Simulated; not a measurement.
# ZrS (quintet): wB97M-V, B2PLYP over vertical spin and charge gaps, def2-QZVPP

Aim: run ZrS (quintet) with these functionals over vertical spin and charge gaps, and hold them against the top wave-function level at the same points.

Program: an electronic-structure code, Gaussian basis. Level of theory: def2-QZVPP, all electrons in the functionals, frozen cores in the correlation of double hybrids and RPA. These are calculated values, not measurements.

The runs, in order: wB97M-V, B2PLYP, at charge 0, quintet; charge 0, triplet; charge 0, septet; charge 1, quartet; charge 1, sextet.

## Step 1: The system

The geometry is a PBE0/def2-TZVP stationary point (not a proven minimum). No spin-orbit coupling is included. Elements past krypton take def2 core potentials.

2 atoms, charge 0, spin multiplicity 5.

Atoms are counted from 1 here; the program's logs count them from 0.

Bond lengths: Zr1–S2 2.454 Å.

No dispersion term is added; wB97M-V holds VV10 nonlocal correlation.

The geometry shown and the zero of energy belong to the point charge 0, quintet. The yardstick, UCCSD(T), and other wave-function levels (R restricted, U unrestricted, valence and pair active spaces) come from earlier runs.

## Step 2: wB97M-V, charge 0, quintet

Contents of in.yaml:

```yaml
crystal:
  periodic: [false, false, false]
  atoms:
    - {symbol: Zr, position_ang: [0.000000, 0.000000, 0.000000]}
    - {symbol: S, position_ang: [0.000000, 0.000000, 2.454200]}
basis:
  gaussian: {orbitals: "def2-QZVPP.json"}
magnetization: {spin_polarized: true, initial_magnetization: 4}
hamiltonian: {xc: {name: wB97M-V}}
output: {orbitals: {seedname: orbitals}}
```

Run with:

```sh
> dft run in.yaml --threads 2 --pin off --events-out ev --progress --plain --max-ram 24576MiB --backend cuda --devices 0, --max-vram 18GiB
```

Log:

```text
Functional definition: wB97M-V
  name "wB97M-V"
  cite "Mardirossian & Head-Gordon, J. Chem. Phys. 144, 214110 (2016) doi:10.1063/1.4952647"
  cite "Becke, J. Chem. Phys. 107, 8554 (1997) doi:10.1063/1.475007"
  cite "Vydrov & Van Voorhis, J. Chem. Phys. 133, 244103 (2010) doi:10.1063/1.3521275"
  # Of w^i u^j: cxij and so on, Table III.
  parameter omega = 0.3/bohr
  parameter cx = 0.15
  parameter cx01 = 1.007
  parameter cx10 = 0.259
  parameter css00 = 0.443
  parameter css04 = -1.437
  parameter css10 = -4.535
  parameter css20 = -3.390
  parameter css43 = 4.278
  parameter cos00 = 1.000
  parameter cos10 = 1.358
  parameter cos20 = 2.924
  parameter cos21 = -8.812
  parameter cos60 = -1.390
  parameter cos61 = 9.142
  parameter b = 6.0
  parameter c = 0.01
  gx(w, u) = 1 - cx + cx01*u + cx10*w
  gss(w, u) = css00 + css04*u^4 + css10*w + css20*w^2 + css43*w^4*u^3
  gos(w, u) = cos00 + cos10*w + (cos20 + cos21*u)*w^2 + (cos60 + cos61*u)*w^6
  exchange = spin_sum(e_x_unif_sr(omega)*gx(b97_w, b97_u_x)) + cx*exact_x_sr(omega) + exact_x_lr(omega)
  correlation = spin_sum(e_c_pw_mod_same_spin*gss(b97_w, b97_u_same))
      + integral(e_c_pw_mod_opposite_spin*gos(b97_w_opposite, b97_u_opposite)) + vv10(b, c)
734 factors; their error is unknown
160 factors; integrals over basis functions are off by at most 7.5e-5 eV
mean field evaluation 1: about -12109.0986 eV, gradient 1.0e1 eV
mean field evaluation 2: about -12109.7076 eV, gradient 5.2e0 eV
mean field evaluation 4: about -12109.9188 eV, gradient 7.5e-1 eV
mean field evaluation 8: about -12109.9443 eV, gradient 1.2e-1 eV
mean field evaluation 16: about -12109.9583 eV, gradient 1.6e-2 eV
mean field evaluation 32: about -12109.9886 eV, gradient 4.4e-1 eV
mean field evaluation 64: about -12109.9585 eV, gradient 5.1e-3 eV
mean field -12110.05080743 eV, -445.0361586858 hartree, gradient 6.5e-6 eV, S^2 6.004099; 8 other end points of the search recorded, 0 dependent functions left out
reference -12110.05084772 eV, -445.0361601663 hartree; 16, 12 occupied and 135, 139 virtual orbitals, 734 factors
Total energy: -12110.05084772 eV, -445.0361601663 hartree
```

Run time: 45 s. Hardware: 1 × H100 (card shared with other runs) with 2 threads of AMD EPYC 7R13, shared host; peak host memory 0.98 GiB.

From the report: ⟨S²⟩ of the determinant 6.004 (pure quintet: 6.00).

## Step 3: wB97M-V, charge 0, triplet

in.yaml: that of step 2 with these lines changed.

```diff
@@ -7,3 +7,3 @@
   gaussian: {orbitals: "def2-QZVPP.json"}
-magnetization: {spin_polarized: true, initial_magnetization: 4}
+magnetization: {spin_polarized: true, initial_magnetization: 2}
 hamiltonian: {xc: {name: wB97M-V}}
```

Same command.

Log:

```text
Functional definition: wB97M-V
  name "wB97M-V"
  cite "Mardirossian & Head-Gordon, J. Chem. Phys. 144, 214110 (2016) doi:10.1063/1.4952647"
  cite "Becke, J. Chem. Phys. 107, 8554 (1997) doi:10.1063/1.475007"
  cite "Vydrov & Van Voorhis, J. Chem. Phys. 133, 244103 (2010) doi:10.1063/1.3521275"
  # Of w^i u^j: cxij and so on, Table III.
  parameter omega = 0.3/bohr
  parameter cx = 0.15
  parameter cx01 = 1.007
  parameter cx10 = 0.259
  parameter css00 = 0.443
  parameter css04 = -1.437
  parameter css10 = -4.535
  parameter css20 = -3.390
  parameter css43 = 4.278
  parameter cos00 = 1.000
  parameter cos10 = 1.358
  parameter cos20 = 2.924
  parameter cos21 = -8.812
  parameter cos60 = -1.390
  parameter cos61 = 9.142
  parameter b = 6.0
  parameter c = 0.01
  gx(w, u) = 1 - cx + cx01*u + cx10*w
  gss(w, u) = css00 + css04*u^4 + css10*w + css20*w^2 + css43*w^4*u^3
  gos(w, u) = cos00 + cos10*w + (cos20 + cos21*u)*w^2 + (cos60 + cos61*u)*w^6
  exchange = spin_sum(e_x_unif_sr(omega)*gx(b97_w, b97_u_x)) + cx*exact_x_sr(omega) + exact_x_lr(omega)
  correlation = spin_sum(e_c_pw_mod_same_spin*gss(b97_w, b97_u_same))
      + integral(e_c_pw_mod_opposite_spin*gos(b97_w_opposite, b97_u_opposite)) + vv10(b, c)
734 factors; their error is unknown
160 factors; integrals over basis functions are off by at most 7.5e-5 eV
mean field evaluation 1: about -12106.8466 eV, gradient 2.4e1 eV
mean field evaluation 2: about -12075.8743 eV, gradient 8.1e1 eV
mean field evaluation 4: about -12111.4908 eV, gradient 2.3e0 eV
mean field evaluation 8: about -12111.5820 eV, gradient 2.0e-1 eV
mean field evaluation 16: about -12111.5971 eV, gradient 4.9e-3 eV
mean field evaluation 32: about -12111.5971 eV, gradient 1.6e-5 eV
mean field -12111.59709872 eV, -445.0929838425 hartree, gradient 1.6e-5 eV, S^2 2.027305; 4 other end points of the search recorded, 0 dependent functions left out
reference -12111.59714067 eV, -445.0929853842 hartree; 15, 13 occupied and 136, 138 virtual orbitals, 734 factors
Total energy: -12111.59714067 eV, -445.0929853842 hartree
```

Run time: 13 s. Hardware: 1 × H100 (card shared with other runs) with 2 threads of AMD EPYC 7R13, shared host; peak host memory 0.98 GiB.

From the report: ⟨S²⟩ of the determinant 2.027 (pure triplet: 2.00).

From charge 0, quintet: -1.546 eV.

## Step 4: wB97M-V, charge 0, septet

in.yaml: that of step 3 with these lines changed.

```diff
@@ -7,3 +7,3 @@
   gaussian: {orbitals: "def2-QZVPP.json"}
-magnetization: {spin_polarized: true, initial_magnetization: 2}
+magnetization: {spin_polarized: true, initial_magnetization: 6}
 hamiltonian: {xc: {name: wB97M-V}}
```

The command is unchanged.

Log:

```text
Functional definition: wB97M-V
  name "wB97M-V"
  cite "Mardirossian & Head-Gordon, J. Chem. Phys. 144, 214110 (2016) doi:10.1063/1.4952647"
  cite "Becke, J. Chem. Phys. 107, 8554 (1997) doi:10.1063/1.475007"
  cite "Vydrov & Van Voorhis, J. Chem. Phys. 133, 244103 (2010) doi:10.1063/1.3521275"
  # Of w^i u^j: cxij and so on, Table III.
  parameter omega = 0.3/bohr
  parameter cx = 0.15
  parameter cx01 = 1.007
  parameter cx10 = 0.259
  parameter css00 = 0.443
  parameter css04 = -1.437
  parameter css10 = -4.535
  parameter css20 = -3.390
  parameter css43 = 4.278
  parameter cos00 = 1.000
  parameter cos10 = 1.358
  parameter cos20 = 2.924
  parameter cos21 = -8.812
  parameter cos60 = -1.390
  parameter cos61 = 9.142
  parameter b = 6.0
  parameter c = 0.01
  gx(w, u) = 1 - cx + cx01*u + cx10*w
  gss(w, u) = css00 + css04*u^4 + css10*w + css20*w^2 + css43*w^4*u^3
  gos(w, u) = cos00 + cos10*w + (cos20 + cos21*u)*w^2 + (cos60 + cos61*u)*w^6
  exchange = spin_sum(e_x_unif_sr(omega)*gx(b97_w, b97_u_x)) + cx*exact_x_sr(omega) + exact_x_lr(omega)
  correlation = spin_sum(e_c_pw_mod_same_spin*gss(b97_w, b97_u_same))
      + integral(e_c_pw_mod_opposite_spin*gos(b97_w_opposite, b97_u_opposite)) + vv10(b, c)
734 factors; their error is unknown
160 factors; integrals over basis functions are off by at most 7.5e-5 eV
mean field evaluation 1: about -12103.4755 eV, gradient 1.8e1 eV
mean field evaluation 2: about -12104.9030 eV, gradient 1.3e1 eV
mean field evaluation 4: about -12105.7924 eV, gradient 6.5e-1 eV
mean field evaluation 8: about -12105.8255 eV, gradient 2.3e-1 eV
mean field evaluation 16: about -12105.8616 eV, gradient 4.4e-2 eV
mean field evaluation 32: about -12105.8622 eV, gradient 1.7e-5 eV
mean field -12105.98387547 eV, -444.8867016930 hartree, gradient 7.6e-6 eV, S^2 12.004326; 3 other end points of the search recorded, 0 dependent functions left out
reference -12105.98391802 eV, -444.8867032566 hartree; 17, 11 occupied and 134, 140 virtual orbitals, 734 factors
Total energy: -12105.98391802 eV, -444.8867032566 hartree
```

Run time: 22 s. Hardware: 1 × H100 (card shared with other runs) with 2 threads of AMD EPYC 7R13, shared host; peak host memory 0.97 GiB.

From the report: ⟨S²⟩ of the determinant 12.004 (pure septet: 12.00).

From charge 0, quintet: +4.067 eV.

## Step 5: wB97M-V, charge 1, quartet

in.yaml: that of step 4 with these lines changed.

```diff
@@ -7,3 +7,4 @@
   gaussian: {orbitals: "def2-QZVPP.json"}
-magnetization: {spin_polarized: true, initial_magnetization: 6}
+total_charge: 1
+magnetization: {spin_polarized: true, initial_magnetization: 3}
 hamiltonian: {xc: {name: wB97M-V}}
```

Launched as before.

Log:

```text
Functional definition: wB97M-V
  name "wB97M-V"
  cite "Mardirossian & Head-Gordon, J. Chem. Phys. 144, 214110 (2016) doi:10.1063/1.4952647"
  cite "Becke, J. Chem. Phys. 107, 8554 (1997) doi:10.1063/1.475007"
  cite "Vydrov & Van Voorhis, J. Chem. Phys. 133, 244103 (2010) doi:10.1063/1.3521275"
  # Of w^i u^j: cxij and so on, Table III.
  parameter omega = 0.3/bohr
  parameter cx = 0.15
  parameter cx01 = 1.007
  parameter cx10 = 0.259
  parameter css00 = 0.443
  parameter css04 = -1.437
  parameter css10 = -4.535
  parameter css20 = -3.390
  parameter css43 = 4.278
  parameter cos00 = 1.000
  parameter cos10 = 1.358
  parameter cos20 = 2.924
  parameter cos21 = -8.812
  parameter cos60 = -1.390
  parameter cos61 = 9.142
  parameter b = 6.0
  parameter c = 0.01
  gx(w, u) = 1 - cx + cx01*u + cx10*w
  gss(w, u) = css00 + css04*u^4 + css10*w + css20*w^2 + css43*w^4*u^3
  gos(w, u) = cos00 + cos10*w + (cos20 + cos21*u)*w^2 + (cos60 + cos61*u)*w^6
  exchange = spin_sum(e_x_unif_sr(omega)*gx(b97_w, b97_u_x)) + cx*exact_x_sr(omega) + exact_x_lr(omega)
  correlation = spin_sum(e_c_pw_mod_same_spin*gss(b97_w, b97_u_same))
      + integral(e_c_pw_mod_opposite_spin*gos(b97_w_opposite, b97_u_opposite)) + vv10(b, c)
734 factors; their error is unknown
160 factors; integrals over basis functions are off by at most 7.5e-5 eV
mean field evaluation 1: about -12097.6304 eV, gradient 2.7e1 eV
mean field evaluation 2: about -12094.5952 eV, gradient 3.8e1 eV
mean field evaluation 4: about -12102.6900 eV, gradient 1.9e0 eV
mean field evaluation 8: about -12102.9567 eV, gradient 7.3e-1 eV
mean field evaluation 16: about -12103.2142 eV, gradient 1.6e-2 eV
mean field evaluation 32: about -12103.6998 eV, gradient 8.1e-6 eV
mean field evaluation 64: about -12103.6827 eV, gradient 6.6e-1 eV
mean field -12103.69976735 eV, -444.8027622677 hartree, gradient 7.4e-6 eV, S^2 3.753273; 7 other end points of the search recorded, 0 dependent functions left out
reference -12103.69981243 eV, -444.8027639243 hartree; 15, 12 occupied and 136, 139 virtual orbitals, 734 factors
Total energy: -12103.69981243 eV, -444.8027639243 hartree
```

Wall time 29 s (1 × H100 (card shared with other runs) with 2 threads of AMD EPYC 7R13, shared host); peak host memory 0.97 GiB.

From the report: ⟨S²⟩ of the determinant 3.753 (pure quartet: 3.75).

From charge 0, quintet: +6.351 eV.

## Step 6: wB97M-V, charge 1, sextet

in.yaml: that of step 5 with these lines changed.

```diff
@@ -8,3 +8,3 @@
 total_charge: 1
-magnetization: {spin_polarized: true, initial_magnetization: 3}
+magnetization: {spin_polarized: true, initial_magnetization: 5}
 hamiltonian: {xc: {name: wB97M-V}}
```

Same command.

Log:

```text
Functional definition: wB97M-V
  name "wB97M-V"
  cite "Mardirossian & Head-Gordon, J. Chem. Phys. 144, 214110 (2016) doi:10.1063/1.4952647"
  cite "Becke, J. Chem. Phys. 107, 8554 (1997) doi:10.1063/1.475007"
  cite "Vydrov & Van Voorhis, J. Chem. Phys. 133, 244103 (2010) doi:10.1063/1.3521275"
  # Of w^i u^j: cxij and so on, Table III.
  parameter omega = 0.3/bohr
  parameter cx = 0.15
  parameter cx01 = 1.007
  parameter cx10 = 0.259
  parameter css00 = 0.443
  parameter css04 = -1.437
  parameter css10 = -4.535
  parameter css20 = -3.390
  parameter css43 = 4.278
  parameter cos00 = 1.000
  parameter cos10 = 1.358
  parameter cos20 = 2.924
  parameter cos21 = -8.812
  parameter cos60 = -1.390
  parameter cos61 = 9.142
  parameter b = 6.0
  parameter c = 0.01
  gx(w, u) = 1 - cx + cx01*u + cx10*w
  gss(w, u) = css00 + css04*u^4 + css10*w + css20*w^2 + css43*w^4*u^3
  gos(w, u) = cos00 + cos10*w + (cos20 + cos21*u)*w^2 + (cos60 + cos61*u)*w^6
  exchange = spin_sum(e_x_unif_sr(omega)*gx(b97_w, b97_u_x)) + cx*exact_x_sr(omega) + exact_x_lr(omega)
  correlation = spin_sum(e_c_pw_mod_same_spin*gss(b97_w, b97_u_same))
      + integral(e_c_pw_mod_opposite_spin*gos(b97_w_opposite, b97_u_opposite)) + vv10(b, c)
734 factors; their error is unknown
160 factors; integrals over basis functions are off by at most 7.5e-5 eV
mean field evaluation 1: about -12099.1591 eV, gradient 1.7e1 eV
mean field evaluation 2: about -12100.2377 eV, gradient 8.6e0 eV
mean field evaluation 4: about -12100.5560 eV, gradient 7.3e-1 eV
mean field evaluation 8: about -12100.5925 eV, gradient 9.1e-2 eV
mean field evaluation 16: about -12100.6046 eV, gradient 2.2e-3 eV
mean field evaluation 32: about -12101.0372 eV, gradient 5.5e-2 eV
mean field evaluation 64: about -12100.6321 eV, gradient 4.1e-1 eV
mean field -12101.03728997 eV, -444.7049180287 hartree, gradient 8.0e-6 eV, S^2 8.753852; 9 other end points of the search recorded, 0 dependent functions left out
reference -12101.03733544 eV, -444.7049196997 hartree; 16, 11 occupied and 135, 140 virtual orbitals, 734 factors
Total energy: -12101.03733544 eV, -444.7049196997 hartree
```

Run time: 22 s. Hardware: 1 × H100 (card shared with other runs) with 2 threads of AMD EPYC 7R13, shared host; peak host memory 0.97 GiB.

From the report: ⟨S²⟩ of the determinant 8.754 (pure sextet: 8.75).

From charge 0, quintet: +9.014 eV.

(Continued in part 2 of 2.)
